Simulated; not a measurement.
# SnO₂: energy over volume and cell shape, part 3 of 4

Aim: map the energy of SnO₂ (Pbcn, No. 60; 12 atoms in the cell) over two coordinates, and find its wells, ridges and stiffness.

DFT PBE, scalar-relativistic, plane waves, PAW.

## Step 4: Reference run

The input, input.yaml:

```yaml
crystal:
  lattice:
    - [4.7903856138, 0.0, 0.0]
    - [0.0, 5.8236854008, 0.0]
    - [0.0, 0.0, 5.3055335314]
  atoms:
    - { symbol: Sn, position: [0.5, 0.6651654909, 0.75] }
    - { symbol: Sn, position: [0.0, 0.8348345091, 0.25] }
    - { symbol: Sn, position: [0.5, 0.3348345091, 0.25] }
    - { symbol: Sn, position: [0.0, 0.1651654909, 0.75] }
    - { symbol: O, position: [0.7301204267, 0.6070551964, 0.0781681515] }
    - { symbol: O, position: [0.2301204267, 0.8929448036, 0.9218318485] }
    - { symbol: O, position: [0.7698795733, 0.8929448036, 0.5781681515] }
    - { symbol: O, position: [0.2698795733, 0.6070551964, 0.4218318485] }
    - { symbol: O, position: [0.7301204267, 0.3929448036, 0.5781681515] }
    - { symbol: O, position: [0.2301204267, 0.1070551964, 0.4218318485] }
    - { symbol: O, position: [0.7698795733, 0.1070551964, 0.0781681515] }
    - { symbol: O, position: [0.2698795733, 0.3929448036, 0.9218318485] }
basis:
  ecutwfc: 520.0
kpoints:
  mp_grid: { grid: [6, 6, 6] }
hamiltonian:
  xc: pbe
  pseudopotentials: { kind: paw, paw: { folder: soft_1 } }
scf:
  occupations: { method: gaussian, width: 0.05 }
output:
  forces: true
  stress: true
  eigenvalues: true
  write_density: true
  write_potential: true
  elf: true
  volumetric_format: npy
```

Started as:

```bash
dft run input.yaml --threads 4 --pin off --max-ram 8192MiB --backend cpu --events-out ev --progress --plain --runs-dir out
```

Log, cut to the lines that bear on the results:

```text
Warning: RAYON_NUM_THREADS=4 ignored (pool sized by the plan → 4); use --threads N
[...]
Pseudopotentials: kind: paw
Pseudopotential: Sn, paw, valence charge 14, recommended cutoff 420 eV (normal), <dir>
Pseudopotential: O, paw, valence charge 6, recommended cutoff 420 eV (normal), <dir>
Functional definition: PBE
[...]
Crystal: 12 atoms, lattice volume = 148.012 Å³
[...]
  atom   5  O     -0.00174595    -0.00000557    -0.00044999
  atom   6  O     -0.00174595     0.00000557     0.00044999
  atom   7  O      0.00174595     0.00000557    -0.00044999
  atom   8  O      0.00174595    -0.00000557     0.00044999
[...]
--- Stress (GPa, compression-positive) ---
       -0.024651       0.000000       0.000000
        0.000000       0.001382       0.000000
        0.000000       0.000000      -0.015804
  P = ⅓ Tr σ = -0.0130 GPa (-0.130 kbar)
--- Band table (eV; the first three rows and the last of 64) ---
[...]
```

It took 35 s on 4 threads of Arm Neoverse N1, shared host; peak memory 0.92 GiB.

Density in a lattice plane of the grid's cell (edges 4.79 and 5.31 Å, at 0.107 of the third edge), which holds O.

Ten even steps from ' ' (0.02 e/Å³) to '@' (8.56 e/Å³):
```
                                ........    
..                                          
----..                                  ..--
##**==..                              ..==**
@@%%++::                              ::++%%
%%**==..                              ..==**
----..                                  ..--
..                                          
      ........                              
    ..::--====::..                          
    ..--**%%##==..                          
    ..--##%%##==..                          
    ..::==++==::..                          
        ......                              
                                            
                              ........      
                            ..::==++==::..  
                            ..==##%%##--..  
                            ..==##%%**--..  
                            ..::--==--::..  
```
Columns run along the first of these edges and rows up along the second, over one cell in 22 and 20 even steps from the bottom left corner. Atoms in the plane (fractional): O at (0.23, 0.42), O at (0.77, 0.08).

ELF in the same plane.

Values, 12 rows by 10 columns:
```
0.18 0.16 0.16 0.12 0.04 0.03 0.36 0.67 0.62 0.28
0.07 0.16 0.16 0.11 0.03 0.01 0.05 0.15 0.18 0.15
0.01 0.09 0.17 0.07 0.02 0.01 0.02 0.08 0.17 0.09
0.06 0.15 0.17 0.13 0.05 0.01 0.04 0.11 0.16 0.16
0.18 0.28 0.61 0.67 0.35 0.03 0.04 0.12 0.16 0.16
0.20 0.70 0.73 0.82 0.69 0.09 0.03 0.08 0.11 0.08
0.33 0.79 0.43 0.68 0.75 0.16 0.04 0.03 0.04 0.04
0.20 0.77 0.79 0.78 0.57 0.13 0.07 0.07 0.07 0.05
0.08 0.35 0.60 0.51 0.21 0.10 0.21 0.51 0.60 0.34
0.20 0.06 0.09 0.09 0.07 0.13 0.56 0.77 0.77 0.76
0.33 0.04 0.04 0.03 0.04 0.16 0.75 0.68 0.42 0.79
0.20 0.08 0.11 0.08 0.03 0.08 0.70 0.83 0.76 0.72
```
Columns run along the first of these edges and rows up along the second, over one cell in 10 and 12 even steps from the bottom left corner. Atoms in the plane (fractional): O at (0.23, 0.42), O at (0.77, 0.08).

Both are smooth fields of the valence electrons: close to the nuclei they are not physical.

Outside the cores ELF peaks at 0.87 beside O, off the lines to its neighbours, 0.6 Å from O.

## Step 5: The grid

The energy is mapped over volume and the cell's shape.

- volume per atom: 7 values from 10.36 to 14.31 Å³
- stretch along b over the lengths across it, relative to the relaxed cell: 7 values from 0.923 to 1.083

Nothing else is relaxed (fractional coordinates fixed). Energies count from the relaxed crystal. Points are written as (first, second).

Below, 8 of the grid's runs; all are launched alike.

## Step 6: Point (14.31 Å³, 1.083)

Changes to input.yaml since step 4:

```diff
@@ -2,5 +2,5 @@
   lattice:
-    - [4.7903856138, 0.0, 0.0]
-    - [0.0, 5.8236854008, 0.0]
-    - [0.0, 0.0, 5.3055335314]
+    - [4.9005904985, 0.0, 0.0]
+    - [0.0, 6.4551265519, 0.0]
+    - [0.0, 0.0, 5.4275896159]
   atoms:
@@ -31,5 +31 @@
   eigenvalues: true
-  write_density: true
-  write_potential: true
-  elf: true
-  volumetric_format: npy
```

Started as:

```bash
dft run input.yaml --threads 4 --pin off --max-ram 8192MiB --backend cpu --events-out ev --progress --plain --runs-dir out
```

Log, cut to the lines that bear on the results:

```text
Warning: RAYON_NUM_THREADS=4 ignored (pool sized by the plan → 4); use --threads N
[...]
[... 4 set-up lines as earlier in the session ...]
[...]
Crystal: 12 atoms, lattice volume = 171.696 Å³
[...]
  atom   5  O     -0.15522133     0.29299373    -0.11561786
  atom   6  O     -0.15522133    -0.29299373     0.11561786
  atom   7  O      0.15522133    -0.29299373    -0.11561786
  atom   8  O      0.15522133     0.29299373     0.11561786
[...]
--- Stress (GPa, compression-positive) ---
      -14.486672       0.000000       0.000000
        0.000000     -22.766168       0.000000
        0.000000       0.000000     -16.718557
  P = ⅓ Tr σ = -17.9905 GPa (-179.905 kbar)
--- Band table (eV; the first three rows and the last of 64) ---
[...]
```

Run time: 28 s. Hardware: 4 threads of Arm Neoverse N1, shared host; peak memory 1 GiB.

Energy on the map's scale: 149 meV/atom.

## Step 7: The run at (11.02 Å³, 0.974)

Changes to input.yaml since step 6:

```diff
@@ -2,5 +2,5 @@
   lattice:
-    - [4.9005904985, 0.0, 0.0]
-    - [0.0, 6.4551265519, 0.0]
-    - [0.0, 0.0, 5.4275896159]
+    - [4.6549920935, 0.0, 0.0]
+    - [0.0, 5.5096872137, 0.0]
+    - [0.0, 0.0, 5.1555800788]
   atoms:
@@ -31 +31,5 @@
   eigenvalues: true
+  write_density: true
+  write_potential: true
+  elf: true
+  volumetric_format: npy
```

Started as:

```bash
dft run input.yaml --threads 4 --pin off --max-ram 8192MiB --backend cpu --events-out ev --progress --plain --runs-dir out
```

Log:

```text
[... 33 lines left out ...]
SCF 1 converged in 8 iterations: F = -28634.894464 eV  dr2 = 2.06e-8
SCF converged after 8 iterations
Free energy (F): -28634.894464 eV
Harris-Foulkes:  -28634.894464 eV  (|F-HF|=3.01e-8)
Internal energy: -28634.894464 eV  (E = F + TS)
E sigma→0 (E₀):  -28634.894464 eV
Fermi energy:    11.635477 eV
--- Per-component energies (eV) ---
  E_band       = -94.149085
  E_kinetic    = 2057.914283
  E_local      = -5898.114996  (includes V_loc(G=0)·N_el)
  E_nonlocal   = 1007.980304
  E_hartree    = 2734.505766
  E_xc         = -1077.565076
  E_vxc        = -1056.027033  (∫ρ·V_xc dr)
  E_paw        = -18805.977029  (= ΣΔE_a)
  E_vpaw       = -1674.917199  (= ΣTr[D̂ρ^β])
  E_aug_tail   = 0.002148  (compensation charges beyond the density's cutoff)
  E_ewald      = -8653.639864
  E_smearing   = -0.000000  (= −TS)
  E_closure    = -0.000000  (closes the sum)
  Σ components = -28634.894464   (vs F -28634.894464, Δ=0.00e0)
--- Forces (eV/Å), atoms counted from 1 ---
  atom   1  Sn    -0.00000000     0.40103549     0.00000000
  atom   2  Sn     0.00000000    -0.40103549     0.00000000
  atom   3  Sn    -0.00000000    -0.40103549     0.00000000
  atom   4  Sn    -0.00000000     0.40103549     0.00000000
  atom   5  O      0.26452307    -0.13483214    -0.10475249
  atom   6  O      0.26452307     0.13483214     0.10475249
  atom   7  O     -0.26452307     0.13483214    -0.10475249
  atom   8  O     -0.26452307    -0.13483214     0.10475249
  atom   9  O      0.26452307     0.13483214    -0.10475249
  atom  10  O      0.26452307    -0.13483214     0.10475249
  atom  11  O     -0.26452307    -0.13483214    -0.10475249
  atom  12  O     -0.26452307     0.13483214     0.10475249
  max |Σ_I F_I| component: 5.55e-17 eV/Å
--- Stress (GPa, compression-positive) ---
       24.823526       0.000000       0.000000
        0.000000      29.565675       0.000000
        0.000000       0.000000      26.278457
  P = ⅓ Tr σ = 26.8892 GPa (268.892 kbar)
--- Band table (eV; the first three rows and the last of 64) ---
  k-point 0: bands = ["-10.2924", "-10.1469", "-10.0462", "-9.6145", "-9.4694", "-9.2401", "-9.1128", "-9.0794", "-9.0378", "-9.0139", "-8.9844", "-8.9538", "-8.9440", "-8.9120", "-8.8558", "-8.8347", "-8.8325", "-8.8296", "-8.8058", "-8.7848", "-8.5512", "-6.8153", "-6.5588", "-6.2798", "-5.9844", "-4.5377", "-4.4802", "-4.3750", "2.4501", "3.5456", "3.7164", "5.0568", "5.4477", "5.9492", "6.0750", "7.4025", "7.4580", "7.4861", "7.5168", "8.2732", "8.3883", "8.4261", "8.9606", "9.1825", "9.4977", "9.5277", "9.9023", "9.9613", "9.9717", "10.2690", "10.4242", "10.5180", "12.7505", "17.5245", "17.7349", "17.8462", "18.3236", "19.2416", "19.9146", "21.1659", "21.3290", "21.4015", "22.0835", "22.2658"]
  k-point 1: bands = ["-10.2372", "-10.1961", "-10.1328", "-9.4839", "-9.3773", "-9.2317", "-9.2147", "-9.0972", "-9.0401", "-9.0351", "-8.9843", "-8.9578", "-8.9329", "-8.9128", "-8.8875", "-8.8342", "-8.8102", "-8.8084", "-8.8043", "-8.7915", "-8.4910", "-6.9843", "-6.3592", "-6.3372", "-6.0940", "-4.4809", "-4.4723", "-4.4388", "2.5161", "3.5521", "3.7785", "5.2216", "5.7062", "5.9857", "6.0162", "6.7593", "7.1190", "7.3581", "7.9533", "8.1299", "8.1566", "8.9847", "9.0396", "9.2310", "9.4327", "9.5276", "9.6950", "9.9331", "9.9552", "10.2743", "10.4255", "10.4636", "13.3559", "17.5104", "17.5348", "18.1202", "18.2725", "19.2398", "19.4194", "20.5183", "21.3041", "21.6012", "21.9453", "22.4016"]
  k-point 2: bands = ["-10.2713", "-10.2463", "-10.0755", "-9.5086", "-9.2618", "-9.2070", "-9.1961", "-9.1294", "-9.0450", "-9.0130", "-9.0001", "-8.9706", "-8.9263", "-8.9158", "-8.9030", "-8.8426", "-8.8090", "-8.8074", "-8.8007", "-8.7947", "-8.2620", "-7.3947", "-6.4394", "-6.3092", "-5.8799", "-4.8072", "-4.3633", "-4.3588", "2.6983", "3.2505", "4.4662", "5.4457", "5.7796", "6.1651", "6.3203", "6.3768", "6.6027", "6.8771", "7.1879", "8.3097", "8.3445", "8.6107", "9.3385", "9.4451", "9.5137", "9.6180", "9.8253", "9.8671", "9.9407", "10.2756", "10.4257", "10.4263", "14.5615", "16.8661", "17.4592", "17.7065", "18.8798", "19.3249", "19.4447", "19.5147", "20.5484", "21.7023", "22.3600", "22.4832"]
  k-point 63: bands = ["-10.0859", "-10.0859", "-10.0859", "-10.0859", "-9.2911", "-9.2911", "-9.2911", "-9.2911", "-9.0171", "-9.0171", "-9.0171", "-9.0171", "-8.8516", "-8.8516", "-8.8516", "-8.8516", "-8.8066", "-8.8066", "-8.8066", "-8.8066", "-6.6755", "-6.6755", "-6.6755", "-6.6755", "-5.3641", "-5.3641", "-5.3641", "-5.3641", "4.3197", "4.3197", "4.3197", "4.3197", "6.4009", "6.4009", "6.4009", "6.4009", "7.0771", "7.0771", "7.0771", "7.0771", "8.8506", "8.8506", "8.8506", "8.8506", "9.4677", "9.4677", "9.4677", "9.4677", "10.0401", "10.0401", "10.0401", "10.0401", "16.8163", "16.8163", "16.8163", "16.8163", "19.7968", "19.7968", "19.7968", "19.7968", "22.1742", "22.1742", "22.1742", "22.1742"]
```

Run time: 32 s. Hardware: 4 threads of Arm Neoverse N1, shared host; peak memory 0.87 GiB.

Density in a lattice plane of the grid's cell (edges 4.65 and 5.16 Å, at 0.107 of the third edge), which holds O.

Ten even steps from '0' (0.02 e/Å³) to '9' (8.94 e/Å³):
```
0000000000000000111100
1100000000000000000001
4320000000000000000023
8641000000000000000146
9852000000000000000258
8641000000000000000146
4320000000000000000023
1100000000000000000001
0001111000000000000000
0012344210000000000000
0013687410000000000000
0014787410000000000000
0012454210000000000000
0001111100000000000000
0000000000000000000000
0000000000000001111100
0000000000000012454210
0000000000000014787410
0000000000000014786310
0000000000000012443210
```
Columns run along the first of these edges and rows up along the second, over one cell in 22 and 20 even steps from the bottom left corner. Atoms in the plane (fractional): O at (0.23, 0.42), O at (0.77, 0.08).

ELF in the same plane.

Ten even steps from ' ' (0.00) to '@' (0.83):
```
................        ::++%%@@@@@@@@##++::
::::::..........          ::++**##**++--::::
  ....::::......            ..::::::::::....
      ..::....                  ....::..    
      ..::....                  ....::..    
      ..::....                  ....::..    
  ....::::::::::..            ......::::....
::::::--++**##**++::          ..........::::
..::++##@@@@@@@@%%++::        ..............
::++%%@@@@%%@@@@@@%%==..        ........  ..
--##@@%%**++**@@@@%%++..                  ..
==##@@@@**==**%%@@%%++::                  ..
--##@@@@@@%%%%@@@@##--..                  ..
..==##@@@@@@@@%%##==::........::::--::::..  
....--**####**++==::......::==++**####**--..
..  ..::::--::::........::==##%%@@@@@@@@##==
--..                  ..--##@@@@%%%%@@@@@@##
==..                  ::++%%@@%%**==**@@@@##
--..                  ..++%%@@@@**++**%%@@##
::..  ........        ..==%%@@@@@@%%@@@@%%++
```
Columns run along the first of these edges and rows up along the second, over one cell in 22 and 20 even steps from the bottom left corner. Atoms in the plane (fractional): O at (0.23, 0.42), O at (0.77, 0.08).

Both are smooth fields of the valence electrons: close to the nuclei they are not physical.

The highest ELF values outside the cores: 0.86 beside O, off the lines to its neighbours, 0.7 Å from O.

That is 101 meV/atom from the zero.

## Step 8: The run at (13.65 Å³, 0.974)

Changes to input.yaml since step 7:

```diff
@@ -2,5 +2,5 @@
   lattice:
-    - [4.6549920935, 0.0, 0.0]
-    - [0.0, 5.5096872137, 0.0]
-    - [0.0, 0.0, 5.1555800788]
+    - [4.9993756481, 0.0, 0.0]
+    - [0.0, 5.9173024426, 0.0]
+    - [0.0, 0.0, 5.5369979112]
   atoms:
@@ -31,5 +31 @@
   eigenvalues: true
-  write_density: true
-  write_potential: true
-  elf: true
-  volumetric_format: npy
```

Started as:

```bash
dft run input.yaml --threads 4 --pin off --max-ram 8192MiB --backend cpu --events-out ev --progress --plain --runs-dir out
```

Log, cut to the lines that bear on the results:

```text
[...]
SCF converged after 8 iterations
Free energy (F): -28635.277845 eV
[...]
E sigma→0 (E₀):  -28635.277655 eV
Entropy (-TS):   -0.000381 eV (-0.032 meV/atom)
Fermi energy:    7.453835 eV
[...]
--- Forces (eV/Å), atoms counted from 1 ---
  atom   1  Sn    -0.00000000    -0.21708705    -0.00000000
  atom   2  Sn    -0.00000000     0.21708705    -0.00000000
  atom   3  Sn     0.00000000     0.21708705     0.00000000
[...]
  atom   5  O     -0.27358240     0.03536824    -0.04086661
  atom   6  O     -0.27358240    -0.03536824     0.04086661
  atom   7  O      0.27358240    -0.03536824    -0.04086661
  atom   8  O      0.27358240     0.03536824     0.04086661
[...]
--- Stress (GPa, compression-positive) ---
      -14.913545      -0.000000       0.000000
       -0.000000     -11.652133       0.000000
        0.000000       0.000000     -16.789447
  P = ⅓ Tr σ = -14.4517 GPa (-144.517 kbar)
--- Band table (eV; the first three rows and the last of 64) ---
[...]
```

Run time: 26 s. Hardware: 4 threads of Arm Neoverse N1, shared host; peak memory 1 GiB.

Energy on the map's scale: 69 meV/atom.

## Step 9: Changing settings: mp_grid.shift [0.5, 0.5, 0.5], ecutwfc left out

Changes to input.yaml since step 8:

```diff
@@ -18,6 +18,4 @@
     - { symbol: O, position: [0.2698795733, 0.3929448036, 0.9218318485] }
-basis:
-  ecutwfc: 520.0
 kpoints:
-  mp_grid: { grid: [6, 6, 6] }
+  mp_grid: { grid: [6, 6, 6], shift: [0.5, 0.5, 0.5] }
 hamiltonian:
@@ -29,3 +27,3 @@
   forces: true
+  eigenvalues: true
   stress: true
-  eigenvalues: true
```

Started as:

```bash
dft run input.yaml --threads 4 --pin off --max-ram 8192MiB --backend cpu --events-out ev --progress --plain --runs-dir out
```

Log, cut to the lines that bear on the results:

```text
Warning: RAYON_NUM_THREADS=4 ignored (pool sized by the plan → 4); use --threads N
[...]
[... 4 set-up lines as earlier in the session ...]
[...]
Crystal: 12 atoms, lattice volume = 163.800 Å³
[...]
  atom   5  O     -0.27365313     0.03486851    -0.04119260
  atom   6  O     -0.27365313    -0.03486851     0.04119260
  atom   7  O      0.27365313    -0.03486851    -0.04119260
  atom   8  O      0.27365313     0.03486851     0.04119260
[...]
--- Stress (GPa, compression-positive) ---
      -14.941377      -0.000000       0.000000
       -0.000000     -11.667358       0.000000
        0.000000       0.000000     -16.813187
  P = ⅓ Tr σ = -14.4740 GPa (-144.740 kbar)
--- Band table (eV; the first three rows and the last of 27) ---
[...]
```

Wall time 9.4 s (4 threads of Arm Neoverse N1, shared host); peak memory 0.62 GiB.

| run | ending | energy change | pressure (GPa) | gap (eV) | force (eV/Å) | cycles | time |
| --- | --- | --- | --- | --- | --- | --- | --- |
| step 8 | converged | 0 | -14.5 | 0.06 | 0.28 | 8 | 26 s |
| variant | converged | +2.0 meV/atom | -14.5 | 0.69 | 0.28 | 8 | 9.4 s |

Changing the k-point mesh and cutoff moves the energy by +2.0 meV/atom, and the gap on the mesh goes from 0.06 to 0.69 eV. More than one kind of setting changed, and this run alone doesn't tell their shares apart. A gap read on a mesh depends on which points the mesh holds, and a coarse mesh shifts the density too. Cost: 9.4 s against 26 s.

## Step 10: Grid point (12.33 Å³, 1.027)

Changes to input.yaml since step 8:

```diff
@@ -2,5 +2,5 @@
   lattice:
-    - [4.9993756481, 0.0, 0.0]
-    - [0.0, 5.9173024426, 0.0]
-    - [0.0, 0.0, 5.5369979112]
+    - [4.7478781503, 0.0, 0.0]
+    - [0.0, 5.9284303994, 0.0]
+    - [0.0, 0.0, 5.2584549054]
   atoms:
```

Started as:

```bash
dft run input.yaml --threads 4 --pin off --max-ram 8192MiB --backend cpu --events-out ev --progress --plain --runs-dir out
```

Log, cut to the lines that bear on the results:

```text
[...]
SCF converged after 8 iterations
Free energy (F): -28636.075889 eV
[...]
E sigma→0 (E₀):  -28636.075889 eV
Fermi energy:    9.259568 eV
[...]
--- Forces (eV/Å), atoms counted from 1 ---
  atom   1  Sn     0.00000000    -0.01381398    -0.00000000
  atom   2  Sn     0.00000000     0.01381398    -0.00000000
  atom   3  Sn     0.00000000     0.01381398     0.00000000
  atom   4  Sn     0.00000000    -0.01381398     0.00000000
  atom   5  O      0.08125310     0.03010981     0.06404343
  atom   6  O      0.08125310    -0.03010981    -0.06404343
  atom   7  O     -0.08125310    -0.03010981     0.06404343
  atom   8  O     -0.08125310     0.03010981    -0.06404343
[...]
--- Stress (GPa, compression-positive) ---
        1.193513       0.000000       0.000000
        0.000000      -2.524056       0.000000
        0.000000       0.000000       1.966744
  P = ⅓ Tr σ = 0.2121 GPa (2.121 kbar)
--- Band table (eV; the first three rows and the last of 64) ---
[...]
```

It took 26 s on 4 threads of Arm Neoverse N1, shared host; peak memory 0.93 GiB.

That is 2.8 meV/atom from the zero.

## Step 11: The run at (14.31 Å³, 1.055)

Changes to input.yaml since step 10:

```diff
@@ -2,5 +2,5 @@
   lattice:
-    - [4.7478781503, 0.0, 0.0]
-    - [0.0, 5.9284303994, 0.0]
-    - [0.0, 0.0, 5.2584549054]
+    - [4.9444837596, 0.0, 0.0]
+    - [0.0, 6.3410281146, 0.0]
+    - [0.0, 0.0, 5.4762030652]
   atoms:
```

Started as:

```bash
dft run input.yaml --threads 4 --pin off --max-ram 8192MiB --backend cpu --events-out ev --progress --plain --runs-dir out
```

Log, cut to the lines that bear on the results:

```text
[...]
SCF converged after 8 iterations
Free energy (F): -28634.435934 eV
[...]
E sigma→0 (E₀):  -28634.435504 eV
Entropy (-TS):   -0.000860 eV (-0.072 meV/atom)
Fermi energy:    6.840629 eV
[...]
--- Forces (eV/Å), atoms counted from 1 ---
  atom   1  Sn    -0.00000000    -0.27183910    -0.00000000
  atom   2  Sn    -0.00000000     0.27183910    -0.00000000
  atom   3  Sn     0.00000000     0.27183910     0.00000000
[...]
  atom   5  O     -0.20780643     0.22430777    -0.09901438
  atom   6  O     -0.20780643    -0.22430777     0.09901438
  atom   7  O      0.20780643    -0.22430777    -0.09901438
  atom   8  O      0.20780643     0.22430777     0.09901438
[...]
--- Stress (GPa, compression-positive) ---
      -15.655005      -0.000000       0.000000
       -0.000000     -21.321839       0.000000
        0.000000       0.000000     -17.890020
  P = ⅓ Tr σ = -18.2890 GPa (-182.890 kbar)
--- Band table (eV; the first three rows and the last of 64) ---
[...]
```

Run time: 26 s. Hardware: 4 threads of Arm Neoverse N1, shared host; peak memory 1 GiB.

Energy on the map's scale: 139 meV/atom.

## Step 12: Point (12.99 Å³, 1.055)

Changes to input.yaml since step 11:

```diff
@@ -2,5 +2,5 @@
   lattice:
-    - [4.9444837596, 0.0, 0.0]
-    - [0.0, 6.3410281146, 0.0]
-    - [0.0, 0.0, 5.4762030652]
+    - [4.7879908844, 0.0, 0.0]
+    - [0.0, 6.1403346208, 0.0]
+    - [0.0, 0.0, 5.3028812779]
   atoms:
```

Started as:

```bash
dft run input.yaml --threads 4 --pin off --max-ram 8192MiB --backend cpu --events-out ev --progress --plain --runs-dir out
```

Log, cut to the lines that bear on the results:

```text
Warning: RAYON_NUM_THREADS=4 ignored (pool sized by the plan → 4); use --threads N
[...]
[... 4 set-up lines as earlier in the session ...]
[...]
Crystal: 12 atoms, lattice volume = 155.904 Å³
[...]
  atom   5  O      0.01374165     0.13577452     0.04004011
  atom   6  O      0.01374165    -0.13577452    -0.04004011
  atom   7  O     -0.01374165    -0.13577452     0.04004011
  atom   8  O     -0.01374165     0.13577452    -0.04004011
[...]
--- Stress (GPa, compression-positive) ---
       -5.609484      -0.000000       0.000000
       -0.000000     -12.344055       0.000000
        0.000000       0.000000      -5.714646
  P = ⅓ Tr σ = -7.8894 GPa (-78.894 kbar)
--- Band table (eV; the first three rows and the last of 64) ---
[...]
```

It took 28 s on 4 threads of Arm Neoverse N1, shared host; peak memory 0.97 GiB.

That is 27 meV/atom from the zero.

(Continued in part 4 of 4.)
